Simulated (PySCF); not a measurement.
# GeH₃ radical: a look at the electrons, part 3 of 3

Aim: take GeH₃ radical and analyse its density (charges, bond critical points, surface potential), see where an electron leaves and enters and measure its response to a uniform field.

PySCF 2.14.0; Gaussian basis, gas phase. Earlier steps stand in the parts before.

## (5) Response to an electric field (B3LYP/def2-svpd)

File input.py:

```python
import numpy as np
from pyscf import gto, scf, dft
from pyscf.scf import atom_ks, atom_hf
from scipy.linalg import block_diag

def solve(mol, dm0=None, hcore=None):
    mf = (dft.UKS if mol.spin else dft.RKS)(mol, xc='b3lyp')
    mf.grids.level = 3
    mf = mf.density_fit(auxbasis='def2-universal-jkfit')
    mf.conv_tol, mf.max_cycle = 1e-8, 80
    if hcore is not None:
        mf.get_hcore = lambda *args: hcore
    mf.kernel(dm0)
    if not mf.converged:
        mf = mf.newton().run(mf.mo_coeff, mf.mo_occ, max_cycle=30)
    assert mf.converged, 'SCF not converged'
    return mf

mol = gto.M(atom='''
Ge     0.00000     0.00000     0.05735
H      1.32658     0.40806    -0.61177
H     -0.30990    -1.35290    -0.61173
H     -1.01674     0.94478    -0.61175
''', basis='def2-svpd', charge=0, spin=1, verbose=4)
field = np.array([-0.002, -0.0, -0.0])  # atomic units
mol.set_common_orig(mol.atom_charges() @ mol.atom_coords() / mol.atom_charges().sum())
mf = solve(mol)
out = dict(dm0=mf.make_rdm1(), d0=mf.dip_moment(unit='AU'), e0=mf.e_tot)
for name, sign in (('p', 1), ('m', -1)):
    h = mf.get_hcore() + sign * np.einsum('x,xij->ij', field, mol.intor('int1e_r'))
    mi = solve(mol, mf.make_rdm1(), h)
    out.update({'dm' + name: mi.make_rdm1(), 'd' + name: mi.dip_moment(unit='AU'), 'e' + name: mi.e_tot})
# spherically averaged free atoms, for the promolecule
atm = atom_ks.get_atm_nrks(mol, xc='b3lyp')
pro = block_diag(*[(atm[a[0]][2] * atm[a[0]][3]) @ atm[a[0]][2].T for a in mol._atom])
np.savez('result.npz', pro=pro, **out)
```

Started as:

```bash
$ OMP_NUM_THREADS=1 python input.py
```

The program printed:

```text
[ENV] PYSCF_TMPDIR <dir>
[ENV] PYSCF_MAX_MEMORY 1650
[INPUT] verbose = 4
[INPUT] num. atoms = 4
[INPUT] num. electrons = 35
[INPUT] charge = 0
[INPUT] spin (= nelec alpha-beta = 2S) = 1
[INPUT] symmetry False subgroup None
[INPUT] Mole.unit = angstrom
[INPUT] Symbol           X                Y                Z      unit          X                Y                Z       unit  Magmom
[INPUT]  1 Ge     0.000000000000   0.000000000000   0.057350000000 AA    0.000000000000   0.000000000000   0.108375793244 Bohr   0.0
[INPUT]  2 H      1.326580000000   0.408060000000  -0.611770000000 AA    2.506872882326   0.771121642390  -1.156077751225 Bohr   0.0
[INPUT]  3 H     -0.309900000000  -1.352900000000  -0.611730000000 AA   -0.585626126003  -2.556610473924  -1.156002162180 Bohr   0.0
[INPUT]  4 H     -1.016740000000   0.944780000000  -0.611750000000 AA   -1.921360139890   1.785375447967  -1.156039956703 Bohr   0.0

nuclear repulsion = 33.6310054175898
number of shells = 26
number of NR pGTOs = 110
number of NR cGTOs = 62
basis = def2-svpd
ecp = {}

******** <class 'pyscf.df.df_jk.DFUKS'> ********
method = DFUKS
initial guess = minao
damping factor = 0
level_shift factor = 0
DIIS = <class 'pyscf.scf.diis.CDIIS'>
diis_start_cycle = 1
diis_space = 8
diis_damp = 0
SCF conv_tol = 1e-08
SCF conv_tol_grad = None
SCF max_cycles = 80
direct_scf = False
number electrons alpha = 18  beta = 17
XC library pyscf.dft.libxc version 7.0.0
    S. Lehtola, C. Steigemann, M. J.T. Oliveira, and M. A.L. Marques.,  SoftwareX 7, 1–5 (2018)
XC functionals = b3lyp
    P. J. Stephens, F. J. Devlin, C. F. Chabalowski, and M. J. Frisch.,  J. Phys. Chem. 98, 11623 (1994)
radial grids:
    Treutler-Ahlrichs [JCP 102, 346 (1995); DOI:10.1063/1.469408] (M4) radial grids

becke partition: Becke, JCP 88, 2547 (1988); DOI:10.1063/1.454033
pruning grids: <function nwchem_prune at 0x735506187600>
grids dens level: 3
symmetrized grids: False
atomic radii adjust function: <function treutler_atomic_radii_adjust at 0x735506187ba0>
small_rho_cutoff = 0
Set gradient conv threshold to 0.0001
tot grids = 50064
******** <class 'pyscf.df.df.DF'> ********
auxbasis = def2-universal-jkfit
init E= -2077.77402873957
[... the frontier-level lines of each cycle are left out ...]


cycle= 1 E= -2078.51337211472  delta_E= -0.739  |g|= 0.267  |ddm|= 1.22
cycle= 2 E= -2078.5120193699  delta_E= 0.00135  |g|= 0.293  |ddm|= 0.352
cycle= 3 E= -2078.52990708836  delta_E= -0.0179  |g|= 0.00736  |ddm|= 0.212
cycle= 4 E= -2078.52994117163  delta_E= -3.41e-05  |g|= 0.00298  |ddm|= 0.0197
cycle= 5 E= -2078.52994924014  delta_E= -8.07e-06  |g|= 0.000459  |ddm|= 0.00549
cycle= 6 E= -2078.5299494602  delta_E= -2.2e-07  |g|= 0.000117  |ddm|= 0.00124
cycle= 7 E= -2078.52994947598  delta_E= -1.58e-08  |g|= 3.1e-05  |ddm|= 0.000367
cycle= 8 E= -2078.52994947763  delta_E= -1.65e-09  |g|= 7.41e-06  |ddm|= 9.56e-05
Extra cycle  E= -2078.52994947773  delta_E= -9.6e-11  |g|= 4.5e-06  |ddm|= 1.92e-05
converged SCF energy = -2078.52994947773  <S^2> = 0.75114646  2S+1 = 2.0011461
Dipole moment(X, Y, Z, A.U.):  0.00001,  0.00001,  0.19199

******** <class 'pyscf.df.df_jk.DFUKS'> ********
method = DFUKS
initial guess = minao
damping factor = 0
level_shift factor = 0
DIIS = <class 'pyscf.scf.diis.CDIIS'>
diis_start_cycle = 1
diis_space = 8
diis_damp = 0
SCF conv_tol = 1e-08
SCF conv_tol_grad = None
SCF max_cycles = 80
direct_scf = False
number electrons alpha = 18  beta = 17
XC library pyscf.dft.libxc version 7.0.0
    S. Lehtola, C. Steigemann, M. J.T. Oliveira, and M. A.L. Marques.,  SoftwareX 7, 1–5 (2018)
XC functionals = b3lyp
    P. J. Stephens, F. J. Devlin, C. F. Chabalowski, and M. J. Frisch.,  J. Phys. Chem. 98, 11623 (1994)
radial grids:
    Treutler-Ahlrichs [JCP 102, 346 (1995); DOI:10.1063/1.469408] (M4) radial grids

becke partition: Becke, JCP 88, 2547 (1988); DOI:10.1063/1.454033
pruning grids: <function nwchem_prune at 0x735506187600>
grids dens level: 3
symmetrized grids: False
atomic radii adjust function: <function treutler_atomic_radii_adjust at 0x735506187ba0>
small_rho_cutoff = 0
Overwritten attributes  get_hcore  of <class 'pyscf.df.df_jk.DFUKS'>
Set gradient conv threshold to 0.0001
tot grids = 50064
******** <class 'pyscf.df.df.DF'> ********
auxbasis = def2-universal-jkfit
init E= -2078.52994944952
cycle= 1 E= -2078.53000635933  delta_E= -5.69e-05  |g|= 0.00418  |ddm|= 0.0195
cycle= 2 E= -2078.53001580689  delta_E= -9.45e-06  |g|= 0.0029  |ddm|= 0.014
cycle= 3 E= -2078.53002438047  delta_E= -8.57e-06  |g|= 4.86e-05  |ddm|= 0.00533
cycle= 4 E= -2078.5300243853  delta_E= -4.82e-09  |g|= 1.72e-05  |ddm|= 0.00019
Extra cycle  E= -2078.53002438581  delta_E= -5.08e-10  |g|= 1.15e-05  |ddm|= 5.23e-05
converged SCF energy = -2078.53002438581  <S^2> = 0.75114653  2S+1 = 2.0011462
Dipole moment(X, Y, Z, A.U.): -0.07490, -0.00001,  0.19196

******** <class 'pyscf.df.df_jk.DFUKS'> ********
method = DFUKS
initial guess = minao
damping factor = 0
level_shift factor = 0
DIIS = <class 'pyscf.scf.diis.CDIIS'>
diis_start_cycle = 1
diis_space = 8
diis_damp = 0
SCF conv_tol = 1e-08
SCF conv_tol_grad = None
SCF max_cycles = 80
direct_scf = False
number electrons alpha = 18  beta = 17
XC library pyscf.dft.libxc version 7.0.0
    S. Lehtola, C. Steigemann, M. J.T. Oliveira, and M. A.L. Marques.,  SoftwareX 7, 1–5 (2018)
XC functionals = b3lyp
    P. J. Stephens, F. J. Devlin, C. F. Chabalowski, and M. J. Frisch.,  J. Phys. Chem. 98, 11623 (1994)
radial grids:
    Treutler-Ahlrichs [JCP 102, 346 (1995); DOI:10.1063/1.469408] (M4) radial grids

becke partition: Becke, JCP 88, 2547 (1988); DOI:10.1063/1.454033
pruning grids: <function nwchem_prune at 0x735506187600>
grids dens level: 3
symmetrized grids: False
atomic radii adjust function: <function treutler_atomic_radii_adjust at 0x735506187ba0>
small_rho_cutoff = 0
Set gradient conv threshold to 0.0001
tot grids = 50064
******** <class 'pyscf.df.df.DF'> ********
auxbasis = def2-universal-jkfit
init E= -2078.52994950596
cycle= 1 E= -2078.53000644378  delta_E= -5.69e-05  |g|= 0.00418  |ddm|= 0.0195
cycle= 2 E= -2078.53001588974  delta_E= -9.45e-06  |g|= 0.00289  |ddm|= 0.0139
cycle= 3 E= -2078.5300244205  delta_E= -8.53e-06  |g|= 4.87e-05  |ddm|= 0.00531
cycle= 4 E= -2078.53002442531  delta_E= -4.81e-09  |g|= 1.73e-05  |ddm|= 0.000189
Extra cycle  E= -2078.53002442582  delta_E= -5.07e-10  |g|= 1.17e-05  |ddm|= 5.26e-05
converged SCF energy = -2078.53002442582  <S^2> = 0.75114653  2S+1 = 2.0011462
Dipole moment(X, Y, Z, A.U.):  0.07490, -0.00001,  0.19196
Spherically averaged atomic KS for {'Ge', 'H'}

******** <class 'pyscf.scf.atom_ks.AtomSphAverageRKS'> ********
method = AtomSphAverageRKS
initial guess = vsap
damping factor = 0
level_shift factor = 0
diis_start_cycle = 1
diis_space = 12
SCF conv_tol = 1e-09
SCF conv_tol_grad = None
SCF max_cycles = 50
direct_scf = True
direct_scf_tol = 1e-13
XC library pyscf.dft.libxc version 7.0.0
    S. Lehtola, C. Steigemann, M. J.T. Oliveira, and M. A.L. Marques.,  SoftwareX 7, 1–5 (2018)
XC functionals = b3lyp
    P. J. Stephens, F. J. Devlin, C. F. Chabalowski, and M. J. Frisch.,  J. Phys. Chem. 98, 11623 (1994)
radial grids:
    Treutler-Ahlrichs [JCP 102, 346 (1995); DOI:10.1063/1.469408] (M4) radial grids

becke partition: Becke, JCP 88, 2547 (1988); DOI:10.1063/1.454033
pruning grids: <function nwchem_prune at 0x735506187600>
grids dens level: 3
symmetrized grids: False
atomic radii adjust function: <function treutler_atomic_radii_adjust at 0x735506187ba0>
User specified grid scheme (100, 434)
small_rho_cutoff = 0
Set gradient conv threshold to 3.16228e-05
tot grids = 22928
init E= -2042.98834443949
cycle= 1 E= -2042.98831388441  delta_E= 3.06e-05  |g|=    0  |ddm|= 0.451
cycle= 2 E= -2042.98221191416  delta_E= 0.0061  |g|=    0  |ddm|= 0.696
cycle= 3 E= -2043.01363870069  delta_E= -0.0314  |g|=    0  |ddm|= 0.357
cycle= 4 E= -2043.01363247718  delta_E= 6.22e-06  |g|=    0  |ddm|= 0.0256
cycle= 5 E= -2043.01369735765  delta_E= -6.49e-05  |g|=    0  |ddm|= 0.0167
cycle= 6 E= -2043.01369739752  delta_E= -3.99e-08  |g|=    0  |ddm|= 0.000882
cycle= 7 E= -2043.01369739984  delta_E= -2.32e-09  |g|=    0  |ddm|= 0.000259
cycle= 8 E= -2043.01369741247  delta_E= -1.26e-08  |g|=    0  |ddm|= 0.000174
cycle= 9 E= -2043.01369741248  delta_E= -1.09e-11  |g|=    0  |ddm|= 4.5e-05
Extra cycle  E= -2043.01369741243  delta_E= 5.46e-11  |g|=    0  |ddm|= 7.65e-05
Atomic HF for atom  Ge  converged. SCF energy = -2043.01369741243

******** <class 'pyscf.scf.atom_ks.AtomSphAverageRKS'> ********
method = AtomSphAverageRKS
initial guess = vsap
damping factor = 0
level_shift factor = 0
diis_start_cycle = 1
diis_space = 12
SCF conv_tol = 1e-09
SCF conv_tol_grad = None
SCF max_cycles = 50
direct_scf = True
direct_scf_tol = 1e-13
XC library pyscf.dft.libxc version 7.0.0
    S. Lehtola, C. Steigemann, M. J.T. Oliveira, and M. A.L. Marques.,  SoftwareX 7, 1–5 (2018)
XC functionals = b3lyp
    P. J. Stephens, F. J. Devlin, C. F. Chabalowski, and M. J. Frisch.,  J. Phys. Chem. 98, 11623 (1994)
radial grids:
    Treutler-Ahlrichs [JCP 102, 346 (1995); DOI:10.1063/1.469408] (M4) radial grids

becke partition: Becke, JCP 88, 2547 (1988); DOI:10.1063/1.454033
pruning grids: <function nwchem_prune at 0x735506187600>
grids dens level: 3
symmetrized grids: False
atomic radii adjust function: <function treutler_atomic_radii_adjust at 0x735506187ba0>
User specified grid scheme (100, 434)
small_rho_cutoff = 0
Set gradient conv threshold to 3.16228e-05
tot grids = 26240
init E= 33.1937445126169
cycle= 1 E= 33.1852615267705  delta_E= -0.00848  |g|=    0  |ddm|= 0.231
cycle= 2 E= 33.1851752323869  delta_E= -8.63e-05  |g|=    0  |ddm|= 0.0232
cycle= 3 E= 33.185174115091  delta_E= -1.12e-06  |g|=    0  |ddm|= 0.00264
cycle= 4 E= 33.185174100897  delta_E= -1.42e-08  |g|=    0  |ddm|= 0.000298
cycle= 5 E= 33.1851741007163  delta_E= -1.81e-10  |g|=    0  |ddm|= 3.36e-05
Extra cycle  E= 33.185174100714  delta_E= -2.3e-12  |g|=    0  |ddm|= 3.79e-06
Atomic HF for atom  H  converged. SCF energy = 33.185174100714
```

Wall time 10 s (1 thread of Intel Xeon Platinum 8259CL at 2.50GHz (Skylake/Cascade Lake), shared host); peak memory 0.26 GiB.

## (6) Analysis of result.npz

Change of the density in a field of 0.10 V/Å.

The induced dipole is 0.19 D (along the field); α along this axis, from the fields in both directions, is 37 bohr³ (5.5 Å³).

Electrons gather most on H2 (Hirshfeld charge changes by −0.006 e) and leave H4 most (+0.005 e); 0.017 electrons are displaced in all.

## (7) What came out

What follows sums up all 3 parts.

| quantity | value |
| --- | --- |
| dipole moment (r2SCAN/def2-svp) | 0.41 D |
| HOMO, LUMO (r2SCAN/def2-svp) | -6.22, -3.91 eV |
| polarisability along the field (B3LYP/def2-svpd) | 37.5 bohr³ |

At r2SCAN/def2-svp: The highest Hirshfeld charge is on Ge1 (+0.21 e), the lowest on H2, H3 and H4 (−0.07 e). The geometry was not optimised at these levels.
